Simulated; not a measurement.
# ErBRh: one candidate of a structure search

The task: take a trial cell of ErBRh to zero force and stress.

Program: an electronic-structure code. Level of theory: DFT PBE, scalar-relativistic, plane waves, PAW; 4f electrons in the core of a trivalent norm-conserving potential. These are calculated values, not measurements.

2 further runs of the same task are left out: 1 that didn't finish, 1 set aside as unsound or not needed. Runs told in other sessions of the task aren't counted.

### 1 The starting structure

Symmetry: P4/mmm, No. 123, tetragonal system. Conventional cell: a = 3.074 Å, b = 3.074 Å, c = 4.318 Å, α = 90.00°, β = 90.00°, γ = 90.00°. Er (site symmetry 4/mmm) has 2 B at 2.16 Å in its first shell of neighbours. B (site symmetry 4/mmm) is surrounded by 2 Er at 2.16 Å and 4 Rh at 2.17 Å. Rh (site symmetry 4/mmm) is surrounded by 4 B at 2.17 Å.

Structure file:

```xyz
3
Lattice="3.0740 0.0000 0.0000 0.0000 3.0740 0.0000 0.0000 0.0000 4.3180" Properties=species:S:1:pos:R:3 pbc="T T T"
Er    1.5370    1.5370    2.1590
B     1.5370    1.5370    0.0000
Rh    0.0000    0.0000    0.0000
```

The cell is invented: species swapped into a database cell of LiHPd (P4/mmm, No. 123), with Er on the Li sites, B on the H sites and Rh on the Pd sites. The dimensions are guesses.

### 2 The guess as it stands, on a coarse mesh

Contents of input.yaml:

```yaml
crystal:
  lattice:
    - [3.07398944, 0.0, 0.0]
    - [0.0, 3.07398944, 0.0]
    - [0.0, 0.0, 4.31803152]
  atoms:
    - { symbol: Er, position: [0.5, 0.5, 0.5] }
    - { symbol: B, position: [0.5, 0.5, 0.0] }
    - { symbol: Rh, position: [0.0, 0.0, 0.0] }
basis:
  ecutwfc: 770
kpoints:
  mp_grid: { grid: [6, 6, 4] }
hamiltonian:
  xc: pbe
  pseudopotentials:
    kind: paw
    paw: { Er: "pseudopotentials/pbe/nc/lanthanide_3plus/Er.nc.paw" }
scf:
  occupations: { method: gaussian, width: 0.1 }
  lower_state_search: "off"
output:
  forces: true
  stress: true
  eigenvalues: true
```

Launch:

```console
dft run input.yaml --threads 1 --pin off --max-ram 2560MiB --backend cpu --events-out ev --progress --plain --runs-dir out
```

Log, shortened:

```text
Warning: RAYON_NUM_THREADS=1 ignored (pool sized by the plan → 1); use --threads N
Er: read from a norm-conserving record beside PAW files; such a site has no one-centre terms, and under a hybrid no exact exchange with its core (scaled_semilocal), whatever hamiltonian.pseudopotentials.frozen_core_exchange says
[...]
Pseudopotentials: kind: paw
Pseudopotential: Er, nc, valence charge 11, recommended cutoff 761.918815 eV (normal), <dir>
Pseudopotential: B, paw, valence charge 3, recommended cutoff 420 eV (normal), B.paw
Pseudopotential: Rh, paw, valence charge 17, recommended cutoff 420 eV (normal), Rh.paw
Functional definition: PBE
[...]
Crystal: 3 atoms, lattice volume = 40.803 Å³
[...]
E sigma→0 (E₀):  -7786.581409 eV
Entropy (-TS):   -0.011881 eV (-3.960 meV/atom)
Fermi energy:    17.252701 eV
[...]
--- Forces (eV/Å), atoms counted from 1 ---
  atom   1  Er     0.00000000     0.00000000     0.00000000
  atom   2  B      0.00000000     0.00000000     0.00000000
  atom   3  Rh     0.00000000     0.00000000     0.00000000
[...]
--- Stress (GPa, compression-positive) ---
       13.639940       0.000000       0.000000
        0.000000      13.639940       0.000000
        0.000000       0.000000      51.982854
  P = ⅓ Tr σ = 26.4209 GPa (264.209 kbar)
--- Band table (eV; the first three rows and the last of 30) ---
  k-point 0: bands = ["-61.4309", "-32.6013", "-29.4045", "-29.4045", "-29.1568", "-6.9376", "-6.1408", "-6.1408", "6.8050", "12.3991", "12.6539", "15.0195", "15.0195", "15.1090", "17.5577", "17.9400", "18.0385", "18.9676", "18.9676", "23.3205"]
[...]
```

It took 8.9 s on 1 thread of Intel Xeon at 2.50GHz (Skylake/Cascade Lake), shared host; peak memory 0.36 GiB.

From the probe: pressure 26.4 GPa, largest force 0.00 eV/Å, gap on this mesh none (metal). A guess like this is first relaxed loosely on the coarse mesh.

### 3 A loose first relaxation

Edit input.yaml of step 2 so:

```diff
@@ -25 +25,6 @@
   eigenvalues: true
+relax:
+  adjacent_minimum: "off"
+  f_tol: 0.04
+  max_steps: 70
+  cell: { stress_tol: 0.4 }
```

Launch:

```console
dft run input.yaml --threads 1 --pin off --max-ram 2560MiB --backend cpu --events-out ev --progress --plain --runs-dir out
```

Log:

```text
Warning: RAYON_NUM_THREADS=1 ignored (pool sized by the plan → 1); use --threads N
Er: read from a norm-conserving record beside PAW files; such a site has no one-centre terms, and under a hybrid no exact exchange with its core (scaled_semilocal), whatever hamiltonian.pseudopotentials.frozen_core_exchange says
Engine: dft, x86_64-unknown-linux-gnu
Pseudopotentials: kind: paw
Pseudopotential: Er, nc, valence charge 11, recommended cutoff 761.918815 eV (normal), <dir>
Pseudopotential: B, paw, valence charge 3, recommended cutoff 420 eV (normal), B.paw
Pseudopotential: Rh, paw, valence charge 17, recommended cutoff 420 eV (normal), Rh.paw
Functional definition: PBE
  parameter kappa = 0.804
  parameter beta = 0.06672455060314922
  exchange = pbe_x(kappa = kappa, mu = beta*pi^2/3)
  correlation = pbe_c(beta = beta)
Crystal: 3 atoms, lattice volume = 40.803 Å³
Basis set: ecut = 770 eV, 1939 PW (Γ), exchange–correlation on 60×60×80 points (8 copies of the dense FFT grid, shifted against one another)
Bands: 20, of which v1, the nominal top of the filled ones, is band 16 counted from 1 (15 counted from 0)
Symmetry: 16 space group operations
Space group: P4/mmm (ITA 123), of the structure as read, at distance tolerance 3.4e-5 Å
k-points: 30 of 144
Non-local potential: Er, projectors of the file, l = 0: 2, l = 1: 2, l = 2: 2, l = 3: 1
Non-local potential: B, projectors of the file, l = 0: 2, l = 1: 2, l = 2: 1
Non-local potential: Rh, projectors of the file, l = 0: 3, l = 1: 2, l = 2: 2, l = 3: 1
PAW form: soft (Blöchl's): semilocal exchange-correlation on the pseudo side does not see the compensation charge
PAW one-centre angular grid: B, 110 points (default); XC on 64 Gauss nodes
PAW one-centre angular grid: Rh, 590 points (default); XC on 64 Gauss nodes
Initial density: superposition of atomic densities (chi_scale 0.1, normalization cell, long waves kept (reshape's long-wave potential 0.00 eV rms))
Initial wavefunctions: pseudopotential atomic-orbital guess
Functional: x = pbe(κ = 0.804, μ = 0.2195149727645171), c = pbe(β = 0.06672455060314922)
SCF iter   1: F=—  HF=-7797.454165 eV  |F-HF|=—  |Δ(HF+E_count)|=         —  Δρ=3.54e-1  dr2=9.43e1  ethr=3.10e-3  ⟨swp⟩=4.8  Hψ=2423  notcnv=0
preconditioner: auto → Kerker (q_TF=auto, 2.606 Å⁻¹)  [metal: Δε(μ)=0.042 eV  Ē_g=6.361 eV  σ=0.100 eV  W_gap=0.23  n_scr=14 (ndim 8)  ℏωp=22.5 eV  f_vac=0.000  D(μ)=3.38/eV (n_scr^D=36)]
SCF iter   2: F=—  HF=-7787.772507 eV  |F-HF|=—  |Δ(HF+E_count)|=    9.68e0  Δρ=1.39e-1  dr2=1.35e1  ethr=3.10e-3  ⟨swp⟩=3.3  Hψ=1518  notcnv=0  defer=6
SCF iter   3: F=—  HF=-7786.726960 eV  |F-HF|=—  |Δ(HF+E_count)|=    1.05e0  Δρ=6.70e-2  dr2=9.53e-1  ethr=3.10e-3  ⟨swp⟩=3.1  Hψ=1463  notcnv=0  defer=6
SCF iter   4: F=—  HF=-7786.600881 eV  |F-HF|=—  |Δ(HF+E_count)|=   1.26e-1  Δρ=1.96e-2  dr2=9.71e-2  ethr=3.07e-3  ⟨swp⟩=2.0  Hψ=878  notcnv=0  defer=7
SCF iter   5: F=—  HF=-7786.588782 eV  |F-HF|=—  |Δ(HF+E_count)|=   1.21e-2  Δρ=7.17e-3  dr2=1.06e-2  ethr=3.13e-4  ⟨swp⟩=2.7  Hψ=1097  notcnv=0  defer=9
SCF iter   6: F=—  HF=-7786.587654 eV  |F-HF|=—  |Δ(HF+E_count)|=   1.13e-3  Δρ=2.67e-3  dr2=1.95e-3  ethr=3.41e-5  ⟨swp⟩=1.0  Hψ=641  notcnv=0  defer=9
SCF iter   7: F=—  HF=-7786.587377 eV  |F-HF|=—  |Δ(HF+E_count)|=   2.77e-4  Δρ=7.55e-4  dr2=1.56e-4  ethr=6.28e-6  ⟨swp⟩=1.1  Hψ=595  notcnv=0  defer=9
SCF iter   8: F=—  HF=-7786.587346 eV  |F-HF|=—  |Δ(HF+E_count)|=   3.12e-5  Δρ=1.80e-4  dr2=6.84e-6  ethr=5.04e-7  ⟨swp⟩=2.3  Hψ=779  notcnv=0  defer=9
SCF iter   9: F=—  HF=-7786.587349 eV  |F-HF|=—  |Δ(HF+E_count)|=   3.37e-6  Δρ=2.33e-5  dr2=1.59e-7  ethr=2.21e-8  ⟨swp⟩=2.4  Hψ=1032  notcnv=0  defer=9
SCF iter  10: F=-7786.587349 eV  HF=-7786.587349 eV  |F-HF|=1.22e-9  |Δ(HF+E_count)|=   3.71e-8  Δρ=2.45e-6  dr2=1.93e-9  ethr=3.23e-10  ⟨swp⟩=6.5  Hψ=2512  notcnv=0
SCF 1 converged in 10 iterations: F = -7786.587349 eV  dr2 = 1.93e-9
relax step   1: F+E_penalty+E_count = -7786.58734935 eV  Δ(F+E_penalty+E_count) = +0.000e0 eV  max|allowed force component| = 1.683e-29 eV/Å  Δτ_max = 0.0000 Å  P = +26.421 GPa  Ω = 40.803 Å³  (10 SCF iters, dr2 threshold 1.00e-7 eV, accepted)
Crystal: 3 atoms, lattice volume = 43.875 Å³
Basis set: ecut = 770 eV, 2137 PW (Γ), exchange–correlation on 60×60×80 points (8 copies of the dense FFT grid, shifted against one another)
Initial density: handed on by an earlier stage of this run
Initial wavefunctions: those handed on with the density
iter 1 solved again at ethr=2.00e-3 eV; its pass at ethr=3.10e-3 eV (dr2=6.19e-1 eV) is discarded
SCF iter   1: F=—  HF=-7787.223016 eV  |F-HF|=—  |Δ(HF+E_count)|=         —  Δρ=2.81e-2  dr2=6.24e-1  ethr=2.00e-3  ⟨swp⟩=1.0  Hψ=3468  notcnv=0
preconditioner: auto → Kerker (q_TF=auto, 2.575 Å⁻¹)  [metal: Δε(μ)=0.035 eV  Ē_g=12.091 eV  σ=0.100 eV  W_gap=0.20  n_scr=14 (ndim 8)  ℏωp=25.7 eV  f_vac=0.000  D(μ)=3.56/eV (n_scr^D=36)]
SCF iter   2: F=—  HF=-7787.153975 eV  |F-HF|=—  |Δ(HF+E_count)|=   6.90e-2  Δρ=1.05e-2  dr2=8.60e-2  ethr=2.00e-3  ⟨swp⟩=2.0  Hψ=661  notcnv=0
SCF iter   3: F=—  HF=-7787.139963 eV  |F-HF|=—  |Δ(HF+E_count)|=   1.40e-2  Δρ=2.89e-3  dr2=4.11e-3  ethr=2.78e-4  ⟨swp⟩=1.2  Hψ=721  notcnv=0
SCF iter   4: F=—  HF=-7787.139189 eV  |F-HF|=—  |Δ(HF+E_count)|=   7.74e-4  Δρ=5.93e-4  dr2=8.61e-5  ethr=1.33e-5  ⟨swp⟩=2.4  Hψ=1009  notcnv=0
SCF iter   5: F=—  HF=-7787.139197 eV  |F-HF|=—  |Δ(HF+E_count)|=   7.53e-6  Δρ=2.69e-4  dr2=1.79e-5  ethr=2.78e-7  ⟨swp⟩=2.4  Hψ=1067  notcnv=0
SCF iter   6: F=—  HF=-7787.139195 eV  |F-HF|=—  |Δ(HF+E_count)|=   1.35e-6  Δρ=7.85e-5  dr2=1.75e-6  ethr=5.77e-8  ⟨swp⟩=1.0  Hψ=596  notcnv=0
SCF iter   7: F=-7787.139195 eV  HF=-7787.139195 eV  |F-HF|=1.22e-8  |Δ(HF+E_count)|=   5.63e-8  Δρ=7.47e-6  dr2=3.19e-8  ethr=9.68e-10  ⟨swp⟩=5.9  Hψ=2676  notcnv=0
SCF 2 converged in 7 iterations: F = -7787.139195 eV  dr2 = 3.19e-8
relax step   2: F+E_penalty+E_count = -7787.13919526 eV  Δ(F+E_penalty+E_count) = -5.518e-1 eV  max|allowed force component| = 1.529e-28 eV/Å  Δτ_max = 0.0000 Å  P = +11.557 GPa  Ω = 43.875 Å³  energy of the carried Pulay correction = -1.612e-4 eV  (7 SCF iters, dr2 threshold 3.00e-7 eV, accepted)
Crystal: 3 atoms, lattice volume = 46.075 Å³
Basis set: ecut = 770 eV, 2209 PW (Γ), exchange–correlation on 60×60×80 points (8 copies of the dense FFT grid, shifted against one another)
iter 1 solved again at ethr=9.74e-4 eV; its pass at ethr=3.10e-3 eV (dr2=3.02e-1 eV) is discarded
SCF iter   1: F=—  HF=-7787.481652 eV  |F-HF|=—  |Δ(HF+E_count)|=         —  Δρ=1.99e-2  dr2=3.05e-1  ethr=9.74e-4  ⟨swp⟩=1.0  Hψ=3556  notcnv=0
preconditioner: auto → Kerker (q_TF=auto, 2.554 Å⁻¹)  [metal: Δε(μ)=0.028 eV  Ē_g=11.912 eV  σ=0.100 eV  W_gap=0.16  n_scr=14 (ndim 8)  ℏωp=25.1 eV  f_vac=0.000  D(μ)=5.05/eV (n_scr^D=58)]
SCF iter   2: F=—  HF=-7787.437074 eV  |F-HF|=—  |Δ(HF+E_count)|=   4.46e-2  Δρ=9.71e-3  dr2=7.81e-2  ethr=9.74e-4  ⟨swp⟩=1.9  Hψ=664  notcnv=0
SCF iter   3: F=—  HF=-7787.419606 eV  |F-HF|=—  |Δ(HF+E_count)|=   1.75e-2  Δρ=1.42e-3  dr2=8.92e-4  ethr=2.52e-4  ⟨swp⟩=2.0  Hψ=824  notcnv=0
SCF iter   4: F=—  HF=-7787.419507 eV  |F-HF|=—  |Δ(HF+E_count)|=   9.87e-5  Δρ=4.91e-4  dr2=1.06e-4  ethr=2.88e-6  ⟨swp⟩=2.0  Hψ=1021  notcnv=0
SCF iter   5: F=—  HF=-7787.419506 eV  |F-HF|=—  |Δ(HF+E_count)|=   1.07e-6  Δρ=1.28e-4  dr2=7.00e-6  ethr=3.41e-7  ⟨swp⟩=1.2  Hψ=641  notcnv=0
SCF iter   6: F=—  HF=-7787.419507 eV  |F-HF|=—  |Δ(HF+E_count)|=   5.03e-7  Δρ=2.40e-5  dr2=3.55e-7  ethr=2.26e-8  ⟨swp⟩=2.3  Hψ=922  notcnv=0
SCF iter   7: F=-7787.419507 eV  HF=-7787.419507 eV  |F-HF|=3.71e-9  |Δ(HF+E_count)|=  9.09e-10  Δρ=5.17e-6  dr2=9.54e-9  ethr=9.68e-10  ⟨swp⟩=5.3  Hψ=2564  notcnv=0
SCF 3 converged in 7 iterations: F = -7787.419507 eV  dr2 = 9.54e-9
relax step   3: F+E_penalty+E_count = -7787.41950673 eV  Δ(F+E_penalty+E_count) = -2.803e-1 eV  max|allowed force component| = 1.315e-31 eV/Å  Δτ_max = 0.0000 Å  P = +3.191 GPa  Ω = 46.075 Å³  energy of the carried Pulay correction = -2.797e-4 eV  (7 SCF iters, dr2 threshold 3.00e-7 eV, accepted)
[... 13 lines left out ...]
relax step   4: F+E_penalty+E_count = -7787.58310885 eV  Δ(F+E_penalty+E_count) = -1.636e-1 eV  max|allowed force component| = 4.076e-30 eV/Å  Δτ_max = 0.0000 Å  P = +2.704 GPa  Ω = 46.121 Å³  energy of the carried Pulay correction = -3.130e-4 eV  (7 SCF iters, dr2 threshold 3.00e-7 eV, accepted)
[... 11 lines left out ...]
relax step   5: F+E_penalty+E_count = -7787.61047383 eV  Δ(F+E_penalty+E_count) = -2.736e-2 eV  max|allowed force component| = 6.377e-30 eV/Å  Δτ_max = 0.0000 Å  P = +1.680 GPa  Ω = 46.632 Å³  energy of the carried Pulay correction = -3.528e-4 eV  (6 SCF iters, dr2 threshold 3.00e-7 eV, accepted)
[... 10 lines left out ...]
relax step   6: F+E_penalty+E_count = -7787.61347082 eV  Δ(F+E_penalty+E_count) = -2.997e-3 eV  max|allowed force component| = 2.136e-30 eV/Å  Δτ_max = 0.0000 Å  P = -0.005 GPa  Ω = 47.179 Å³  energy of the carried Pulay correction = -3.758e-4 eV  (6 SCF iters, dr2 threshold 3.00e-7 eV, accepted)
[... 12 lines left out ...]
relax step   7: F+E_penalty+E_count = -7787.62232931 eV  Δ(F+E_penalty+E_count) = -8.858e-3 eV  max|allowed force component| = 2.104e-30 eV/Å  Δτ_max = 0.0000 Å  P = +0.262 GPa  Ω = 47.179 Å³  stress off target by 6.46e-1 GPa  SCF on the basis re-selected at this cell (its energy is not comparable with the rows above)  (6 SCF iters)
[... 12 lines left out ...]
relax step   8: F+E_penalty+E_count = -7787.62258694 eV  Δ(F+E_penalty+E_count) = -2.576e-4 eV  max|allowed force component| = 0.000e0 eV/Å  Δτ_max = 0.0000 Å  P = +0.010 GPa  Ω = 47.292 Å³  energy of the carried Pulay correction = -4.098e-6 eV  (6 SCF iters, dr2 threshold 3.00e-7 eV, accepted)
iter 1 solved again at ethr=5.66e-8 eV; its pass at ethr=3.10e-3 eV (dr2=1.75e-5 eV) is discarded
SCF iter   1: F=—  HF=-7787.622590 eV  |F-HF|=—  |Δ(HF+E_count)|=         —  Δρ=1.32e-5  dr2=2.16e-9  ethr=5.66e-8  ⟨swp⟩=3.0  Hψ=4207  notcnv=0
eigensolver tolerance schedule: the retry pair's looser diagonalisation over-reported the residual by 8132.25 of it (diagonalisation noise at 0.17 of the residual, at the tolerance the schedule requests for it); recorded, not acted on — ethr = c·dr2/N_el stays at c = 1.0e-1
preconditioner: auto → Kerker (q_TF=auto, 2.543 Å⁻¹)  [metal: Δε(μ)=0.059 eV  Ē_g=6.061 eV  σ=0.100 eV  W_gap=0.30  n_scr=16 (ndim 8)  ℏωp=20.9 eV  f_vac=0.000  D(μ)=2.83/eV (n_scr^D=36)]
SCF iter   2: F=—  HF=-7787.622591 eV  |F-HF|=—  |Δ(HF+E_count)|=   5.14e-7  Δρ=6.64e-6  dr2=6.10e-10  ethr=6.95e-12  ⟨swp⟩=3.0  Hψ=1456  notcnv=0
iter 3 did not close the SCF: its close was put off for the readings that it lacked (scf_convergence_deferred on its scf_iter line)
SCF iter   3: F=-7787.622591 eV  HF=-7787.622591 eV  |F-HF|=3.43e-9  |Δ(HF+E_count)|=   1.25e-7  Δρ=1.13e-6  dr2=5.80e-11  ethr=1.97e-12  ⟨swp⟩=1.1  Hψ=618  notcnv=0
iter 4 did not close the SCF: its close was put off for the readings that it lacked (scf_convergence_deferred on its scf_iter line)
SCF iter   4: F=-7787.622591 eV  HF=-7787.622591 eV  |F-HF|=9.19e-11  |Δ(HF+E_count)|=   3.34e-9  Δρ=2.52e-7  dr2=1.00e-11  ethr=1.00e-12  ⟨swp⟩=1.0  Hψ=600  notcnv=0
iter 5 did not close the SCF: its close was put off for the readings that it lacked (scf_convergence_deferred on its scf_iter line)
SCF iter   5: F=-7787.622591 eV  HF=-7787.622591 eV  |F-HF|=6.37e-12  |Δ(HF+E_count)|=  8.91e-11  Δρ=4.56e-8  dr2=3.31e-13  ethr=1.00e-12  ⟨swp⟩=1.0  Hψ=600  notcnv=0
iter 6 did not close the SCF: its close was put off for the readings that it lacked (scf_convergence_deferred on its scf_iter line)
SCF iter   6: F=-7787.622591 eV  HF=-7787.622591 eV  |F-HF|=0.00e0  |Δ(HF+E_count)|=  3.64e-12  Δρ=9.22e-9  dr2=1.56e-14  ethr=1.00e-12  ⟨swp⟩=1.0  Hψ=600  notcnv=0
SCF iter   7: F=-7787.622591 eV  HF=-7787.622591 eV  |F-HF|=1.82e-12  |Δ(HF+E_count)|=  9.09e-13  Δρ=1.50e-9  dr2=5.85e-16  ethr=1.00e-12  ⟨swp⟩=1.2  Hψ=1333  notcnv=0
SCF 9 converged in 7 iterations: F = -7787.622591 eV  dr2 = 5.85e-16
relax step   9: F+E_penalty+E_count = -7787.62259077 eV  Δ(F+E_penalty+E_count) = -3.834e-6 eV  max|allowed force component| = 2.087e-30 eV/Å  Δτ_max = 0.0000 Å  P = +0.010 GPa  Ω = 47.292 Å³  stress off target by 2.39e-2 GPa  SCF on the basis re-selected at this cell (its energy is not comparable with the rows above)  (7 SCF iters)
basis re-selected at this cell: Δ(F+E_penalty+E_count) = -3.834e-6 eV, ΔP = +0.000 GPa vs the last step (what re-selecting the basis moved, of the pressure what is left beyond the Pulay correction that the steps carried, after the strain that the cell walked since its last selection, with what the two solves' SCF thresholds leave and, on support functions, any second-order correction that the steps lacked; it is no measure of the basis error at this ecutwfc). This SCF's stress stands 2.39e-2 GPa from its target on what of the cell is left free (relax.cell.stress_tol is 4.00e-1 GPa) and its largest allowed force component is 2.09e-30 eV/Å (relax.f_tol is 4.00e-2 eV/Å): within both
SCF converged after 7 iterations
Free energy (F): -7787.622591 eV
Harris-Foulkes:  -7787.622591 eV  (|F-HF|=1.82e-12)
Internal energy: -7787.608465 eV  (E = F + TS)
E sigma→0 (E₀):  -7787.615528 eV
Entropy (-TS):   -0.014126 eV (-4.709 meV/atom)
Fermi energy:    14.770669 eV
--- Per-component energies (eV) ---
  E_band       = -283.816581
  E_kinetic    = 925.441766
  E_local      = -2849.328034  (includes V_loc(G=0)·N_el)
  E_nonlocal   = 360.805578
  E_hartree    = 1039.140092
  E_xc         = -568.138749
  E_vxc        = -525.102305  (∫ρ·V_xc dr)
  E_paw        = -3665.521458  (= ΣΔE_a)
  E_vpaw       = -273.913805  (= ΣTr[D̂ρ^β])
  E_aug_tail   = 0.000035  (compensation charges beyond the density's cutoff)
  E_ewald      = -3030.007694
  E_smearing   = -0.014126  (= −TS)
  E_closure    = 0.000000  (closes the sum)
  Σ components = -7787.622591   (vs F -7787.622591, Δ=0.00e0)
--- Forces (eV/Å), atoms counted from 1 ---
  atom   1  Er    -0.00000000     0.00000000     0.00000000
  atom   2  B      0.00000000     0.00000000     0.00000000
  atom   3  Rh    -0.00000000     0.00000000     0.00000000
  max |Σ_I F_I| component: 3.30e-30 eV/Å
--- Stress (GPa, compression-positive) ---
        0.003028       0.000000       0.000000
        0.000000       0.003028       0.000000
        0.000000       0.000000       0.023910
  P = ⅓ Tr σ = 0.0100 GPa (0.100 kbar)
--- Band table (eV; the first three rows and the last of 30) ---
  k-point 0: bands = ["-64.1098", "-35.8467", "-32.1182", "-32.1182", "-31.7044", "-9.7670", "-9.2232", "-9.2232", "4.4782", "10.1741", "10.2109", "12.5299", "12.6370", "12.8020", "12.8020", "14.4200", "14.6947", "16.5742", "16.5742", "20.3525"]
  k-point 1: bands = ["-64.1098", "-35.8470", "-32.1182", "-32.1182", "-31.7040", "-9.7768", "-9.2233", "-9.2233", "4.7692", "10.0070", "10.2391", "12.1903", "12.5318", "12.8601", "12.8601", "13.8042", "14.6042", "16.2870", "16.2870", "20.7689"]
  k-point 2: bands = ["-64.1098", "-35.8472", "-32.1182", "-32.1182", "-31.7036", "-9.7866", "-9.2235", "-9.2235", "5.1202", "9.5893", "10.2680", "12.2781", "12.5337", "12.9234", "12.9234", "13.0031", "14.5145", "16.0295", "16.0295", "21.1651"]
  k-point 29: bands = ["-64.0939", "-35.6766", "-32.2251", "-32.2251", "-31.6831", "-10.1921", "-10.1921", "-9.4936", "6.5328", "11.5682", "11.5682", "11.8325", "11.8325", "12.8446", "12.9073", "13.3009", "14.0048", "18.0714", "18.0714", "18.6685"]
--- Relaxed structure (7 steps of the walk, 7 accepted, 2 SCFs on fresh bases) ---
  F+E_penalty+E_count = -7787.62259077 eV   max|allowed force component| = 2.087e-30 eV/Å   (the final SCF, on the basis selected at the relaxed cell)
  cell:  # Å, volume = 47.2920 Å³
    - [3.040137241945282, 8.598367653858786e-35, 0.0]
    - [8.598367653858786e-35, 3.040137241945282, 0.0]
    - [0.0, 0.0, 5.116828412170019]
  atoms:
    - { symbol: Er, position: [0.5, 0.5, 0.5] }
    - { symbol: B, position: [0.5, 0.5, 0.0] }
    - { symbol: Rh, position: [7.260506206427469e-34, -6.175509211534375e-35, 0.0] }
```

It took 73 s on 1 thread of Intel Xeon at 2.50GHz (Skylake/Cascade Lake), shared host; peak memory 0.4 GiB.

Relaxation path:

| step | E - E(step 1) (eV/cell) | largest force component (eV/Å) | pressure (GPa) | volume (Å³) |
| --- | --- | --- | --- | --- |
| 1 | 0.0000 | 0.0000 | 26.42 | 40.80 |
| 2 | -0.5518 | 0.0000 | 11.56 | 43.88 |
| 3 | -0.8322 | 0.0000 | 3.19 | 46.07 |
| 4 | -0.9958 | 0.0000 | 2.70 | 46.12 |
| 5 | -1.0231 | 0.0000 | 1.68 | 46.63 |
| 6 | -1.0261 | 0.0000 | 0.00 | 47.18 |
| 7 | -1.0350 | 0.0000 | 0.26 | 47.18 |
| 8 | -1.0352 | 0.0000 | 0.01 | 47.29 |
| 9 | -1.0352 | 0.0000 | 0.01 | 47.29 |

Step 1 is the start. Steps 7, 9 each repeat the geometry before them on a plane-wave basis chosen anew, so the energy can jump there without any move.

|  | before | after | change |
| --- | --- | --- | --- |
| a (Å) | 3.074 | 3.040 | -1.1 % |
| b (Å) | 3.074 | 3.040 | -1.1 % |
| c (Å) | 4.318 | 5.117 | +18.5 % |
| volume (Å³/atom) | 13.60 | 15.76 | +15.9 % |
| shortest distance (Å) | 2.159 | 2.150 | -0.4 % |
| space group (0.01 Å) | P4/mmm | P4/mmm | same |

Forces and stress were held to the start's 16 operations: a distortion of lower symmetry was not tested.

(Part 1 of 3 ends here.)
